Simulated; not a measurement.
# K2RbSrBr5: one candidate of a structure search

Where does this trial cell of K2RbSrBr5 go when cell and atoms are let free?

Method: DFT PBE, scalar-relativistic, plane waves, PAW.

## (1) The starting structure

The structure is tetragonal, space group P4/mmm (No. 123). Conventional cell: a = 5.305 Å, b = 5.305 Å, c = 10.432 Å, α = 90.00°, β = 90.00°, γ = 90.00°. K (site symmetry 4mm) is surrounded by 5 Br at 2.66 to 2.71 Å. Rb (site symmetry 4/mmm) is surrounded by 8 Br at 3.32 Å. Around Sr (site symmetry 4/mmm) lie 12 Br at 3.75 to 4.17 Å. Br (site symmetry 2mm) is surrounded by 2 K at 2.71 Å and 2 Rb at 3.32 Å. Around Br (site symmetry 4/mmm) lie 2 K at 2.66 Å and 4 Sr at 3.75 Å.

As a file:

```cif
data_structure
_symmetry_space_group_name_H-M 'P4/mmm'
_symmetry_Int_Tables_number 123
_cell_length_a 5.3055
_cell_length_b 5.3055
_cell_length_c 10.4317
_cell_angle_alpha 90.000
_cell_angle_beta 90.000
_cell_angle_gamma 90.000
_cell_volume 293.63
loop_
_atom_site_label
_atom_site_type_symbol
_atom_site_symmetry_multiplicity
_atom_site_Wyckoff_symbol
_atom_site_fract_x
_atom_site_fract_y
_atom_site_fract_z
_atom_site_occupancy
K1 K 2 g 0.00000 0.00000 0.24521 1
Rb1 Rb 1 c 0.50000 0.50000 0.00000 1
Sr1 Sr 1 d 0.50000 0.50000 0.50000 1
Br1 Br 4 i 0.00000 0.50000 0.19216 1
Br2 Br 1 b 0.00000 0.00000 0.50000 1
```

Recipe of the guess: species swapped into a database cell of BaNdCo2O5 (P4/mmm, No. 123), with Sr on the Ba sites, Rb on the Nd sites, K on the Co sites and Br on the O sites. Lengths come from tabulated atomic sizes and are only a guess.

## (2) The guess as it stands, on a coarse mesh

input.yaml

```yaml
crystal:
  lattice:
    - [5.30545721, 0.0, 0.0]
    - [0.0, 5.30545721, 0.0]
    - [0.0, 0.0, 10.4316944]
  atoms:
    - { symbol: K, position: [0.0, 0.0, 0.24521101] }
    - { symbol: K, position: [0.0, 0.0, 0.75478899] }
    - { symbol: Rb, position: [0.5, 0.5, 0.0] }
    - { symbol: Sr, position: [0.5, 0.5, 0.5] }
    - { symbol: Br, position: [0.0, 0.5, 0.192165] }
    - { symbol: Br, position: [0.0, 0.5, 0.807835] }
    - { symbol: Br, position: [0.5, 0.0, 0.192165] }
    - { symbol: Br, position: [0.5, 0.0, 0.807835] }
    - { symbol: Br, position: [0.0, 0.0, 0.5] }
basis:
  ecutwfc: 420
kpoints:
  mp_grid: { grid: [4, 4, 2] }
hamiltonian:
  xc: pbe
scf:
  occupations: { method: gaussian, width: 0.1 }
  lower_state_search: "off"
output:
  forces: true
  stress: true
  eigenvalues: true
```

On the command line:

```
> dft run input.yaml --threads 1 --pin off --max-ram 2560MiB --backend cpu --events-out ev --progress --plain --runs-dir out
```

The program printed:

```text
Warning: RAYON_NUM_THREADS=1 ignored (pool sized by the plan → 1); use --threads N
Engine: dft, x86_64-unknown-linux-gnu
Pseudopotentials: kind: paw
Pseudopotential: K, paw, valence charge 9, recommended cutoff 420 eV (normal), K.paw
Pseudopotential: Rb, paw, valence charge 9, recommended cutoff 420 eV (normal), Rb.paw
Pseudopotential: Sr, paw, valence charge 10, recommended cutoff 420 eV (normal), Sr.paw
Pseudopotential: Br, paw, valence charge 7, recommended cutoff 420 eV (normal), Br.paw
Functional definition: PBE
  parameter kappa = 0.804
  parameter beta = 0.06672455060314922
  exchange = pbe_x(kappa = kappa, mu = beta*pi^2/3)
  correlation = pbe_c(beta = beta)
Crystal: 9 atoms, lattice volume = 293.630 Å³
Basis set: ecut = 420 eV, 5755 PW (Γ), exchange–correlation on 72×72×144 points (8 copies of the dense FFT grid, shifted against one another)
Bands: 45, of which v1, the nominal top of the filled ones, is band 36 counted from 1 (35 counted from 0)
Symmetry: 16 space group operations
Space group: P4/mmm (ITA 123), of the structure as read, at distance tolerance 6.6e-5 Å
k-points: 12 of 32
Non-local potential: K, projectors of the file, l = 0: 3, l = 1: 2, l = 2: 2
Non-local potential: Rb, projectors of the file, l = 0: 3, l = 1: 2, l = 2: 2
Non-local potential: Sr, projectors of the file, l = 0: 3, l = 1: 2, l = 2: 2
Non-local potential: Br, projectors of the file, l = 0: 2, l = 1: 2, l = 2: 2
PAW form: soft (Blöchl's): semilocal exchange-correlation on the pseudo side does not see the compensation charge
PAW one-centre angular grid: K, 110 points (default); XC on 64 Gauss nodes
PAW one-centre angular grid: Rb, 110 points (default); XC on 64 Gauss nodes
PAW one-centre angular grid: Sr, 110 points (default); XC on 64 Gauss nodes
PAW one-centre angular grid: Br, 110 points (default); XC on 64 Gauss nodes
Initial density: superposition of atomic densities (neutral atoms: chi_scale 0, normalization atom), corrected by the library's trained network
Initial wavefunctions: pseudopotential atomic-orbital guess
Functional: x = pbe(κ = 0.804, μ = 0.2195149727645171), c = pbe(β = 0.06672455060314922)
SCF iter   1: F=—  HF=-23813.710917 eV  |F-HF|=—  |Δ(HF+E_count)|=         —  Δρ=1.33e-3  dr2=2.13e-2  ethr=1.77e-3  ⟨swp⟩=12.7  Hψ=3282  notcnv=0
preconditioner: auto → Resta (q_TF=auto, 2.158 Å⁻¹)  ε∞=3.6  [insulator: Δε(μ)=1.414 eV  Ē_g=10.296 eV  σ=0.100 eV  W_gap=1.00  n_scr=46 (ndim 8)  ℏωp=16.5 eV  f_vac=0.042  D(μ)=0.00/eV (n_scr^D=0)  ε∞_Penn≈3.6]
SCF iter   2: F=—  HF=-23813.716244 eV  |F-HF|=—  |Δ(HF+E_count)|=   5.33e-3  Δρ=7.34e-4  dr2=4.51e-3  ethr=2.96e-5  ⟨swp⟩=2.1  Hψ=857  notcnv=0
SCF iter   3: F=—  HF=-23813.715450 eV  |F-HF|=—  |Δ(HF+E_count)|=   7.93e-4  Δρ=3.51e-4  dr2=1.16e-3  ethr=6.26e-6  ⟨swp⟩=2.1  Hψ=726  notcnv=0
automatic band count: iteration 3 solves 44 bands in place of 45: the levels show a gap, and the empty bands left out lie too high to hold charge; the band table lists the bands solved (type scf.n_extra_bands for more)
SCF iter   4: F=—  HF=-23813.715414 eV  |F-HF|=—  |Δ(HF+E_count)|=   3.60e-5  Δρ=1.17e-4  dr2=1.25e-4  ethr=1.61e-6  ⟨swp⟩=2.4  Hψ=824  notcnv=0
SCF iter   5: F=—  HF=-23813.715434 eV  |F-HF|=—  |Δ(HF+E_count)|=   1.95e-5  Δρ=3.76e-5  dr2=1.04e-5  ethr=1.74e-7  ⟨swp⟩=2.1  Hψ=842  notcnv=0
SCF iter   6: F=—  HF=-23813.715479 eV  |F-HF|=—  |Δ(HF+E_count)|=   4.51e-5  Δρ=1.27e-5  dr2=8.06e-7  ethr=1.45e-8  ⟨swp⟩=2.0  Hψ=925  notcnv=0
SCF iter   7: F=-23813.715479 eV  HF=-23813.715479 eV  |F-HF|=3.85e-8  |Δ(HF+E_count)|=   5.41e-7  Δρ=2.73e-6  dr2=2.81e-8  ethr=1.39e-10  ⟨swp⟩=10.2  Hψ=2991  notcnv=0
SCF 1 converged in 7 iterations: F = -23813.715479 eV  dr2 = 2.81e-8
SCF converged after 7 iterations
Free energy (F): -23813.715479 eV
Harris-Foulkes:  -23813.715479 eV  (|F-HF|=3.85e-8)
Internal energy: -23813.715479 eV  (E = F + TS)
E sigma→0 (E₀):  -23813.715479 eV
Fermi energy:    4.323152 eV
--- Per-component energies (eV) ---
  E_band       = -451.249452
  E_kinetic    = 1633.025106
  E_local      = -3695.073626  (includes V_loc(G=0)·N_el)
  E_nonlocal   = 755.179266
  E_hartree    = 1104.452793
  E_xc         = -1905.887078
  E_vxc        = -1158.491201  (∫ρ·V_xc dr)
  E_paw        = -18110.593688  (= ΣΔE_a)
  E_vpaw       = -194.795299  (= ΣTr[D̂ρ^β])
  E_aug_tail   = -0.000010  (compensation charges beyond the density's cutoff)
  E_ewald      = -3594.818242
  E_smearing   = -0.000000  (= −TS)
  E_closure    = 0.000000  (closes the sum)
  Σ components = -23813.715479   (vs F -23813.715479, Δ=0.00e0)
--- Forces (eV/Å), atoms counted from 1 ---
  atom   1  K      0.00000000     0.00000000    -1.01722527
  atom   2  K      0.00000000     0.00000000     1.01722527
  atom   3  Rb     0.00000000    -0.00000000     0.00000000
  atom   4  Sr     0.00000000     0.00000000     0.00000000
  atom   5  Br     0.00000000     0.00000000     0.24840383
  atom   6  Br     0.00000000     0.00000000    -0.24840383
  atom   7  Br     0.00000000     0.00000000     0.24840383
  atom   8  Br     0.00000000     0.00000000    -0.24840383
  atom   9  Br    -0.00000000     0.00000000     0.00000000
  max |Σ_I F_I| component: 2.78e-17 eV/Å
--- Stress (GPa, compression-positive) ---
        9.610412       0.000000       0.000000
        0.000000       9.610412       0.000000
        0.000000       0.000000       4.510519
  P = ⅓ Tr σ = 7.9104 GPa (79.104 kbar)
--- Band table (eV; the first three rows and the last of 12) ---
  k-point 0: bands = ["-33.6741", "-23.8276", "-23.8250", "-20.9331", "-15.5552", "-15.5552", "-15.5031", "-11.2122", "-9.6089", "-9.6086", "-9.2445", "-9.1852", "-7.6919", "-7.6919", "-7.6838", "-7.6838", "-7.6652", "-7.1751", "-5.1418", "-5.1418", "-5.0121", "0.7729", "0.7729", "1.3346", "1.4304", "2.1303", "2.1303", "2.1650", "2.3234", "2.3234", "2.4471", "2.8842", "3.5822", "3.5822", "3.6344", "3.6344", "4.9849", "5.8865", "6.5968", "6.7390", "6.9270", "6.9270", "8.9057", "9.6178"]
  k-point 1: bands = ["-33.6741", "-23.8274", "-23.8253", "-20.9331", "-15.5552", "-15.5552", "-15.5031", "-11.2119", "-9.6154", "-9.6027", "-9.2439", "-9.1857", "-7.6890", "-7.6890", "-7.6867", "-7.6867", "-7.6687", "-7.1708", "-5.1418", "-5.1418", "-5.0121", "0.7729", "0.7729", "1.2622", "1.7346", "2.0777", "2.1535", "2.1535", "2.2421", "2.2996", "2.2996", "2.7624", "3.5746", "3.5746", "3.6383", "3.6383", "5.2831", "5.9921", "6.5978", "6.8946", "6.9401", "6.9401", "8.0988", "9.6674"]
  k-point 2: bands = ["-33.6740", "-23.8262", "-23.8236", "-20.9323", "-15.5601", "-15.5547", "-15.5027", "-11.2021", "-9.7519", "-9.7345", "-9.4114", "-9.3419", "-7.6981", "-7.6878", "-7.6801", "-7.3032", "-7.1982", "-7.1149", "-5.1406", "-5.1062", "-5.0469", "0.4213", "0.7180", "1.3166", "1.6910", "2.1396", "2.1815", "2.1905", "2.2152", "2.3930", "2.4546", "2.7362", "2.9735", "3.1911", "3.3357", "3.4240", "5.6925", "6.2694", "6.9502", "7.0012", "7.0167", "7.0347", "8.8598", "9.2346"]
  k-point 11: bands = ["-33.6738", "-23.8218", "-23.8196", "-20.9297", "-15.5615", "-15.5615", "-15.5017", "-11.1953", "-9.9413", "-9.9413", "-9.8719", "-9.8719", "-7.7466", "-7.2463", "-6.8541", "-6.8541", "-6.8067", "-6.8067", "-5.1821", "-5.0423", "-5.0423", "0.4410", "0.4410", "1.0935", "1.1332", "1.4851", "1.7260", "1.9374", "2.1351", "2.1351", "2.7316", "2.7316", "2.8078", "2.8562", "3.5321", "3.6507", "6.1510", "6.5930", "6.7712", "6.7712", "7.1896", "7.4220", "8.9548", "9.0395"]
```

It took 3.1 s on 1 thread of AMD EPYC 9R45 (Zen 5), shared host; peak memory 0.56 GiB.

Read-out: pressure 7.9 GPa, largest force 1.02 eV/Å, gap on this mesh 1.33 eV. A cheap, loose relaxation comes first.

(Continued in part 2 of 3.)
